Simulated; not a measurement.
# InSb: Sn on a In site

What does Sn on a In site do to the electrons of InSb? The defect is relaxed in a supercell and its densities are compared with the perfect crystal's.

Computed with an electronic-structure code (DFT PBE, scalar-relativistic, plane waves, PAW, unless a step's input says otherwise).

## 1. The starting structure

Symmetry: I-4m2, No. 119, tetragonal system. Conventional cell: a = 5.889 Å, b = 5.889 Å, c = 3.273 Å, α = 90.00°, β = 90.00°, γ = 90.00°. Around In (site symmetry -4m2) lie 4 Sb at 3.06 Å and 2 In at 3.27 Å. Sb (site symmetry -4m2) has 4 In at 3.06 Å and 2 Sb at 3.27 Å as nearest neighbours.

Structure file:

```
In Sb
1.0
    11.77896    0.00000    0.00000
     0.00000   11.77896    0.00000
     0.00000    0.00000   13.09102
In Sb
32 32
Direct
  0.25000 0.00000 0.06250
  0.75000 0.00000 0.06250
  0.00000 0.25000 0.18750
  0.25000 0.50000 0.06250
  0.25000 0.00000 0.31250
  0.50000 0.25000 0.18750
  0.75000 0.50000 0.06250
  0.75000 0.00000 0.31250
  0.00000 0.75000 0.18750
  0.00000 0.25000 0.43750
  0.25000 0.50000 0.31250
  0.50000 0.75000 0.18750
  0.25000 0.00000 0.56250
  0.50000 0.25000 0.43750
  0.75000 0.50000 0.31250
  0.75000 0.00000 0.56250
  0.00000 0.75000 0.43750
  0.00000 0.25000 0.68750
  0.25000 0.50000 0.56250
  0.50000 0.75000 0.43750
  0.25000 0.00000 0.81250
  0.50000 0.25000 0.68750
  0.75000 0.50000 0.56250
  0.75000 0.00000 0.81250
  0.00000 0.75000 0.68750
  0.00000 0.25000 0.93750
  0.25000 0.50000 0.81250
  0.50000 0.75000 0.68750
  0.50000 0.25000 0.93750
  0.75000 0.50000 0.81250
  0.00000 0.75000 0.93750
  0.50000 0.75000 0.93750
  0.00000 0.00000 0.00000
  0.50000 0.00000 0.00000
  0.00000 0.50000 0.00000
  0.00000 0.00000 0.25000
  0.25000 0.25000 0.12500
  0.50000 0.50000 0.00000
  0.50000 0.00000 0.25000
  0.75000 0.25000 0.12500
  0.00000 0.50000 0.25000
  0.25000 0.75000 0.12500
  0.00000 0.00000 0.50000
  0.25000 0.25000 0.37500
  0.50000 0.50000 0.25000
  0.75000 0.75000 0.12500
  0.50000 0.00000 0.50000
  0.75000 0.25000 0.37500
  0.00000 0.50000 0.50000
  0.25000 0.75000 0.37500
  0.00000 0.00000 0.75000
  0.25000 0.25000 0.62500
  0.50000 0.50000 0.50000
  0.75000 0.75000 0.37500
  0.50000 0.00000 0.75000
  0.75000 0.25000 0.62500
  0.00000 0.50000 0.75000
  0.25000 0.75000 0.62500
  0.25000 0.25000 0.87500
  0.50000 0.50000 0.75000
  0.75000 0.75000 0.62500
  0.75000 0.25000 0.87500
  0.25000 0.75000 0.87500
  0.75000 0.75000 0.87500
```

The runs take a perfect supercell of 64 atoms; the defect goes to fractional position (0.250, 0.000, 0.062).

## 2. The perfect supercell

Contents of input.yaml:

```yaml
crystal:
  lattice:
    - [11.77896, 0.0, 0.0]
    - [0.0, 11.77896, 0.0]
    - [0.0, 0.0, 13.091016]
  atoms:
    - { symbol: In, position: [0.25, 0.0, 0.0625] }
    - { symbol: In, position: [0.75, 0.0, 0.0625] }
    - { symbol: In, position: [0.0, 0.25, 0.1875] }
    - { symbol: In, position: [0.25, 0.5, 0.0625] }
    - { symbol: In, position: [0.25, 0.0, 0.3125] }
    - { symbol: In, position: [0.5, 0.25, 0.1875] }
    - { symbol: In, position: [0.75, 0.5, 0.0625] }
    - { symbol: In, position: [0.75, 0.0, 0.3125] }
    - { symbol: In, position: [0.0, 0.75, 0.1875] }
    - { symbol: In, position: [0.0, 0.25, 0.4375] }
    - { symbol: In, position: [0.25, 0.5, 0.3125] }
    - { symbol: In, position: [0.5, 0.75, 0.1875] }
    - { symbol: In, position: [0.25, 0.0, 0.5625] }
    - { symbol: In, position: [0.5, 0.25, 0.4375] }
    - { symbol: In, position: [0.75, 0.5, 0.3125] }
    - { symbol: In, position: [0.75, 0.0, 0.5625] }
    - { symbol: In, position: [0.0, 0.75, 0.4375] }
    - { symbol: In, position: [0.0, 0.25, 0.6875] }
    - { symbol: In, position: [0.25, 0.5, 0.5625] }
    - { symbol: In, position: [0.5, 0.75, 0.4375] }
    - { symbol: In, position: [0.25, 0.0, 0.8125] }
    - { symbol: In, position: [0.5, 0.25, 0.6875] }
    - { symbol: In, position: [0.75, 0.5, 0.5625] }
    - { symbol: In, position: [0.75, 0.0, 0.8125] }
    - { symbol: In, position: [0.0, 0.75, 0.6875] }
    - { symbol: In, position: [0.0, 0.25, 0.9375] }
    - { symbol: In, position: [0.25, 0.5, 0.8125] }
    - { symbol: In, position: [0.5, 0.75, 0.6875] }
    - { symbol: In, position: [0.5, 0.25, 0.9375] }
    - { symbol: In, position: [0.75, 0.5, 0.8125] }
    - { symbol: In, position: [0.0, 0.75, 0.9375] }
    - { symbol: In, position: [0.5, 0.75, 0.9375] }
    - { symbol: Sb, position: [0.0, 0.0, 0.0] }
    - { symbol: Sb, position: [0.5, 0.0, 0.0] }
    - { symbol: Sb, position: [0.0, 0.5, 0.0] }
    - { symbol: Sb, position: [0.0, 0.0, 0.25] }
    - { symbol: Sb, position: [0.25, 0.25, 0.125] }
    - { symbol: Sb, position: [0.5, 0.5, 0.0] }
    - { symbol: Sb, position: [0.5, 0.0, 0.25] }
    - { symbol: Sb, position: [0.75, 0.25, 0.125] }
    - { symbol: Sb, position: [0.0, 0.5, 0.25] }
    - { symbol: Sb, position: [0.25, 0.75, 0.125] }
    - { symbol: Sb, position: [0.0, 0.0, 0.5] }
    - { symbol: Sb, position: [0.25, 0.25, 0.375] }
    - { symbol: Sb, position: [0.5, 0.5, 0.25] }
    - { symbol: Sb, position: [0.75, 0.75, 0.125] }
    - { symbol: Sb, position: [0.5, 0.0, 0.5] }
    - { symbol: Sb, position: [0.75, 0.25, 0.375] }
    - { symbol: Sb, position: [0.0, 0.5, 0.5] }
    - { symbol: Sb, position: [0.25, 0.75, 0.375] }
    - { symbol: Sb, position: [0.0, 0.0, 0.75] }
    - { symbol: Sb, position: [0.25, 0.25, 0.625] }
    - { symbol: Sb, position: [0.5, 0.5, 0.5] }
    - { symbol: Sb, position: [0.75, 0.75, 0.375] }
    - { symbol: Sb, position: [0.5, 0.0, 0.75] }
    - { symbol: Sb, position: [0.75, 0.25, 0.625] }
    - { symbol: Sb, position: [0.0, 0.5, 0.75] }
    - { symbol: Sb, position: [0.25, 0.75, 0.625] }
    - { symbol: Sb, position: [0.25, 0.25, 0.875] }
    - { symbol: Sb, position: [0.5, 0.5, 0.75] }
    - { symbol: Sb, position: [0.75, 0.75, 0.625] }
    - { symbol: Sb, position: [0.75, 0.25, 0.875] }
    - { symbol: Sb, position: [0.25, 0.75, 0.875] }
    - { symbol: Sb, position: [0.75, 0.75, 0.875] }
basis:
  ecutwfc: 420
  fft_grid_basis: typed
kpoints:
  mp_grid: { grid: [1, 1, 1] }
hamiltonian:
  xc: pbe
  pseudopotentials: { kind: paw }
scf:
  occupations: { method: gaussian, width: 0.05 }
output:
  forces: true
  stress: false
  eigenvalues: true
  bader: false
  write_density: true
  volumetric_format: npy
```

Run with:

```bash
$ dft run input.yaml --threads 8 --pin off --max-ram 16384MiB --backend cpu --events-out ev --progress --plain --runs-dir out
```

The log of the run, cut to the lines that bear on the results:

```text
Warning: RAYON_NUM_THREADS=8 ignored (pool sized by the plan → 8); use --threads N
[...]
Pseudopotentials: kind: paw
Pseudopotential: In, paw, valence charge 13, recommended cutoff 420 eV (normal), In.paw
Pseudopotential: Sb, paw, valence charge 15, recommended cutoff 420 eV (normal), Sb.paw
Functional definition: PBE
[...]
Crystal: 64 atoms, lattice volume = 1816.299 Å³
Basis set: ecut = 420 eV, 35507 PW (Γ), exchange–correlation on 160×160×180 points (8 copies of the dense FFT grid, shifted against one another)
Bands: 538, of which v1, the nominal top of the filled ones, is band 448 counted from 1 (447 counted from 0)
Symmetry: 256 space group operations
[...]
SCF converged after 7 iterations
Free energy (F): -386638.866225 eV
[...]
E sigma→0 (E₀):  -386638.793428 eV
Entropy (-TS):   -0.145594 eV (-2.275 meV/atom)
Fermi energy:    9.530786 eV
[...]
--- Forces (eV/Å), atoms counted from 1 ---
  atom   1  In     0.00000000    -0.00000000     0.00000000
  atom   2  In     0.00000000    -0.00000000    -0.00000000
  atom   3  In     0.00000000    -0.00000000    -0.00000000
  atom   4  In    -0.00000000    -0.00000000     0.00000000
  atom   5  In     0.00000000    -0.00000000     0.00000000
  atom   6  In     0.00000000    -0.00000000    -0.00000000
  atom   7  In     0.00000000    -0.00000000    -0.00000000
  atom   8  In     0.00000000    -0.00000000    -0.00000000
[...]
--- Band table (eV) ---
[...]
```

It took 27 s on 8 threads of Arm Neoverse N1, shared host; peak memory 2.7 GiB.

## 3. Relaxing the defect cell


input.yaml, as its differences from that of step 2:

```diff
@@ -6,3 +6,3 @@
   atoms:
-    - { symbol: In, position: [0.25, 0.0, 0.0625] }
+    - { symbol: Sn, position: [0.2461945603, 0.0022179594, 0.0643446045], spin: 0.5 }
     - { symbol: In, position: [0.75, 0.0, 0.0625] }
@@ -38,7 +38,7 @@
     - { symbol: In, position: [0.5, 0.75, 0.9375] }
-    - { symbol: Sb, position: [0.0, 0.0, 0.0] }
-    - { symbol: Sb, position: [0.5, 0.0, 0.0] }
+    - { symbol: Sb, position: [0.005149701, 0.0002939739, 0.0002271923], spin: 0.5 }
+    - { symbol: Sb, position: [0.4999045965, 0.006845004, -0.0023668355], spin: 0.5 }
     - { symbol: Sb, position: [0.0, 0.5, 0.0] }
     - { symbol: Sb, position: [0.0, 0.0, 0.25] }
-    - { symbol: Sb, position: [0.25, 0.25, 0.125] }
+    - { symbol: Sb, position: [0.2492749282, 0.2536302468, 0.1241816244], spin: 0.5 }
     - { symbol: Sb, position: [0.5, 0.5, 0.0] }
@@ -47,3 +47,3 @@
     - { symbol: Sb, position: [0.0, 0.5, 0.25] }
-    - { symbol: Sb, position: [0.25, 0.75, 0.125] }
+    - { symbol: Sb, position: [0.2504097607, 0.7486845729, 0.1237489432], spin: 0.5 }
     - { symbol: Sb, position: [0.0, 0.0, 0.5] }
@@ -70,2 +70,4 @@
     - { symbol: Sb, position: [0.75, 0.75, 0.875] }
+magnetization:
+  spin_polarized: true
 basis:
@@ -83,5 +85,10 @@
   stress: false
-  eigenvalues: true
+  eigenvalues: false
   bader: false
-  write_density: true
+  write_density: false
   volumetric_format: npy
+  populations: true
+relax:
+  adjacent_minimum: "off"
+  max_steps: 30
+  f_tol: 0.05
```

Run with:

```bash
$ dft run input.yaml --threads 8 --pin off --max-ram 16384MiB --backend cpu --events-out ev --progress --plain --runs-dir out
```

The log of the run, cut to the lines that bear on the results:

```text
settings of this run that can trade accuracy for cost: output.eigenvalues: false. Do not mix this run's numbers with those of runs without the same settings; the input reference describes each key
Warning: RAYON_NUM_THREADS=8 ignored (pool sized by the plan → 8); use --threads N
[...]
Pseudopotentials: kind: paw
Pseudopotential: Sn, paw, valence charge 14, recommended cutoff 420 eV (normal), Sn.paw
[...]
    55     Sb     14.8545     0.0938
    56     Sb     14.8536     0.0980
    57     Sb     14.8555     0.0969
    58     Sb     14.8754     0.0847
    59     Sb     14.8536     0.0979
    60     Sb     14.8546     0.0939
    61     Sb     14.8607     0.0817
    62     Sb     14.8754     0.0846
    63     Sb     14.8607     0.0818
  spilling = 0.001518 (of n_electrons = 897.000000)
settings of this run that can trade accuracy for cost: output.eigenvalues: false. Do not mix this run's numbers with those of runs without the same settings; the input reference describes each key
```

It took 3.1 min on 8 threads of Arm Neoverse N1, shared host; peak memory 4.7 GiB.

```
step  energy from step 1 (eV)  largest force component (eV/Å)
   1                    0.000                           0.311
   2                   -0.056                           0.086
   3                   -0.067                           0.016
```

(Continued in part 2 of 4.)
